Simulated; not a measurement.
# YZr (P-6m2): scan of the energy under strain

What does a strain cost in YZr (P-6m2)? The task is a scan of the energy under strain, for YZr (P-6m2).

Program: the Python package of the program. Level of theory: DFT r2SCAN, plane waves, PAW. These are calculated values, not measurements.

### Step 1. Starting point

Symmetry: P-6m2, No. 187, hexagonal system. The conventional cell has a = 3.424 Å, b = 3.424 Å, c = 5.403 Å, α = 90.00°, β = 90.00°, γ = 120.00°. Y (site symmetry -6m2) has 6 Zr at 3.35 Å and 6 Y at 3.42 Å in its first shell of neighbours. Zr (site symmetry -6m2) is surrounded by 6 Y at 3.35 Å and 6 Zr at 3.42 Å.

No structure file is read: the coordinates are typed or built in the script.

### Step 2. Script

strain_yzr.py reads:

```python
"""Energy of YZr under tetragonal strain, ions carried with the cell."""

import dft
import matplotlib.pyplot as plt
import numpy as np

VECTORS = np.array([
    [3.423583, 0.0, 0.0],
    [-1.711792, 2.96491, 0.0],
    [0.0, 0.0, 5.402587],
])
SITES = [
    ("Y", (2 / 3, 1 / 3, 0.5)),
    ("Zr", (1 / 3, 2 / 3, 0.0)),
]


def on_lattice(cell):
    crystal = dft.Crystal(lattice=dft.Lattice.of(cell))
    for symbol, position in SITES:
        crystal = crystal.atom(symbol, position)
    return crystal


def main() -> None:
    # clamped ions: the fractional positions stay as typed
    values = np.linspace(-0.02, 0.02, 5)
    energies = []
    for d in values:
        strain = np.diag([d, d, (1 + d) ** -2 - 1])
        cell = VECTORS @ (np.eye(3) + strain)
        job = (
            on_lattice(cell).calculation()
            .scf(lower_state_search="light")
            .mixing("broyden", beta=0.2)
            .functional("r2scan")
            .occupations("Gaussian", width=0.15)
            .basis(28 * dft.Ha)
            .kpoints(12, 12, 7)
            .stress()
        )
        rep = job.run(threads=1, pin="off").report
        energies.append(rep["free_energy_ev"] / len(SITES))
        s = rep["stress_gpa"]
        print(f"d = {d:+.4f}  stress xx yy zz xy (GPa, compression positive): {s[0][0]:8.3f} {s[1][1]:8.3f} {s[2][2]:8.3f} {s[0][1]:8.3f}")
    energies = np.array(energies)

    for value, e in zip(values, energies):
        print(f"strain {value:7.3f}   E - Emin = {1000 * (e - energies.min()):9.3f} meV/atom")
    plt.figure(figsize=(4.5, 3))
    plt.plot(values, 1000 * (energies - energies.min()), "o-")
    plt.xlabel("strain")
    plt.ylabel("meV/atom")
    plt.tight_layout()
    plt.savefig("strain.png", dpi=100)
    curvature = 2 * np.polyfit(values, energies, 3)[1]
    volume = abs(np.linalg.det(VECTORS)) / len(SITES)
    print(f"d2E/dd2 over the volume: {curvature / volume * 160.21766:.1f} GPa")


if __name__ == "__main__":
    main()
```

### Step 3. Launch

Run with:

```sh
$ python strain_yzr.py
```

Standard output:

```text
DeckWarning: crystal.lattice misses the space group found at crystal.symmetry.tolerance 1.0e-5 in a digit that the deck types, which is why this is a warning: making the lattice exact moves one of its numbers by a whole unit of that number's last typed decimal, or more. The operation that it misses by the most changes [...]
d = -0.0200  stress xx yy zz xy (GPa, compression positive):    1.852    1.852   -3.147   -0.000
d = -0.0100  stress xx yy zz xy (GPa, compression positive):    1.255    1.255   -1.830   -0.000
d = +0.0000  stress xx yy zz xy (GPa, compression positive):    0.518    0.518   -0.253    0.000
d = +0.0100  stress xx yy zz xy (GPa, compression positive):   -0.305   -0.305    1.432    0.000
d = +0.0200  stress xx yy zz xy (GPa, compression positive):   -1.151   -1.151    3.147    0.000
strain  -0.020   E - Emin =    20.894 meV/atom
strain  -0.010   E - Emin =     6.732 meV/atom
strain   0.000   E - Emin =     0.000 meV/atom
strain   0.010   E - Emin =     1.615 meV/atom
strain   0.020   E - Emin =    11.777 meV/atom
d2E/dd2 over the volume: 475.8 GPa
```

(Warnings from the package without file and line, shortened, repeats left out.)

It took 2.6 min on 1 thread of Arm Neoverse V1, shared host; peak memory 0.69 GiB.

### Step 4. The runs side by side

From the records of these 5 runs:

| run | strain | energy from run 3 (meV/atom) | pressure (GPa) | SCF cycles | CPU time (s) |
| --- | --- | --- | --- | --- | --- |
| 1 | -0.020 | 20.89 | 0.19 | 10 | 34 |
| 2 | -0.010 | 6.73 | 0.23 | 10 | 31 |
| 3 | 0.000 | 0.00 | 0.26 | 10 | 30 |
| 4 | 0.010 | 1.61 | 0.27 | 11 | 31 |
| 5 | 0.020 | 11.78 | 0.28 | 10 | 28 |

Energies are free energies F = E - TS of the smeared occupations. 

### Step 5. Results

| quantity | value |
| --- | --- |
| curvature under the strain | 475.8 GPa |
| runs compared | 5 |
| range of energy | 20.89 meV/atom |
| lowest point, strain | 0.000 |

What this shows: Against the unstrained cell the energy per atom changes by +20.89 meV at one end of the scan and +11.78 meV at the other, and its second derivative over the volume is 475.8 GPa. Caveats:
- The free energy holds a sizeable smearing term, which stands for no physical temperature.
- The curvature belongs to this strain pattern and to the cell's stress; it equals a single elastic constant only for simple patterns.
- In a metal a curvature from energy changes of a few meV or less hangs on mesh and smearing, in size and even in sign.
- This cell is a computed structure, which may not be the phase found in nature.
- The ions keep their fractional positions (clamped ions).
